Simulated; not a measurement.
This script for an equation of state with a fit of RbBiO₃, space group Pm-3m with the DFT code, driven from Python holds a mistake.

Script `rbbio3.py`:
```python
# -*- coding: utf-8 -*-
"""Bulk modulus of RbBiO3 from an E(V) curve."""

import dft as az
from ase.eos import EquationOfState
from ase.units import GPa
import numpy as np

VECTORS = np.array([
    [4.25982, 0.0, 0.0],
    [0.0, 4.25982, 0.0],
    [0.0, 0.0, 4.25982],
])
SITES = [
    ("Rb", (0.0, 0.0, 0.0)),
    ("Bi", (0.5, 0.5, 0.5)),
    ("O", (0.5, 0.5, 0.0)),
    ("O", (0.5, 0.0, 0.5)),
    ("O", (0.0, 0.5, 0.5)),
]


def build(cell):
    crystal = az.Crystal(lattice=az.Lattice.of(cell))
    for symbol, position in SITES:
        crystal = crystal.atom(symbol, position)
    return crystal


def main():
    # uniform scaling of the cell
    volumes, energies = [], []
    for scale in np.linspace(0.9, 1.1, 9):
        cell = VECTORS * scale ** (1 / 3)
        setup = (
            build(cell).calculation()
            .functional("r2SCAN")
            .pseudopotentials("paw")
            .occupations("Fixed")
            .basis(600)
            .kpoints(6, 6, 6)
        )
        data = setup.run().report
        volumes.append(abs(np.linalg.det(cell)) / len(SITES))
        energies.append(data["free_energy_ev"] / len(SITES))
        print(f"V = {volumes[-1]:8.4f} A^3/atom  F = {energies[-1]:.5f} eV/atom")

    eos = EquationOfState(volumes, energies, eos="sj")
    v0, e0, bulk = eos.fit()
    print(f"V0 = {v0:.4f} A^3/atom, E0 = {e0:.5f} eV/atom, B = {bulk / GPa:.1f} GPa")
    eos.plot("eos.png")


if __name__ == "__main__":
    main()
```

```console
$ python rbbio3.py
RunWarning: iter 1: σ=0 fill of 21 bands saw a band overlap (occupied 8.4181 eV > unoccupied 7.6764 eV) — on an unconverged iterate often a transient of an unconverged empty band; one that stands at [...]
RunWarning: a fill by count may have filled part of one level: at k-index 0 the highest filled band, 7.779035 eV, and the lowest empty band, 7.779035 eV, stand 5.862e-14 eV apart, within the solve's [...]
RunWarning: the bands overlap at the fill by count (21 filled at each k-point of a channel): the highest filled level, 8.534456 eV at k-index 19, stands 0.7554 eV over the lowest empty one, 7.779035 [...]
V =  13.9138 A^3/atom  F = -3478.52939 eV/atom
V =  14.3003 A^3/atom  F = -3478.55181 eV/atom
V =  14.6868 A^3/atom  F = -3478.56493 eV/atom
V =  15.0733 A^3/atom  F = -3478.57006 eV/atom
V =  15.4598 A^3/atom  F = -3478.56834 eV/atom
V =  15.8463 A^3/atom  F = -3478.56078 eV/atom
V =  16.2328 A^3/atom  F = -3478.54818 eV/atom
V =  16.6193 A^3/atom  F = -3478.53129 eV/atom
V =  17.0058 A^3/atom  F = -3478.51071 eV/atom
V0 = 15.1621 A^3/atom, E0 = -3478.57024 eV/atom, B = 107.4 GPa
```
(Warnings from the package without file and line, shortened, repeats left out.)

The script ran to its end, but the result can't be trusted. Why?

The fault: fixed occupations, though the bands overlap at this level of theory. The change:

```diff
--- before
+++ after
@@ -38,3 +38,3 @@
             .pseudopotentials("paw")
-            .occupations("Fixed")
+            .occupations("fermi_dirac", width=0.05)
             .basis(600)
```

With that change:

```console
$ python rbbio3.py
V =  13.9138 A^3/atom  F = -3478.53526 eV/atom
V =  14.3003 A^3/atom  F = -3478.55918 eV/atom
V =  14.6868 A^3/atom  F = -3478.57460 eV/atom
V =  15.0733 A^3/atom  F = -3478.58240 eV/atom
V =  15.4598 A^3/atom  F = -3478.58327 eV/atom
V =  15.8463 A^3/atom  F = -3478.57846 eV/atom
V =  16.2328 A^3/atom  F = -3478.56856 eV/atom
V =  16.6193 A^3/atom  F = -3478.55393 eV/atom
V =  17.0058 A^3/atom  F = -3478.53515 eV/atom
V0 = 15.3305 A^3/atom, E0 = -3478.58371 eV/atom, B = 101.0 GPa
```

Total energies depend on the potentials; only differences at equal settings carry meaning. For a metal this k-point mesh is coarse: on a finer one energies can move by several to tens of meV an atom and pressures by half a GPa or more, differences at one mesh by less. Spin-orbit coupling, which matters for elements this heavy, is left out. This cell is a computed structure, which may not be the phase found in nature. Finished in 55 s on 1 thread of Arm Neoverse V2, on a shared host, peak memory 0.61 GiB.
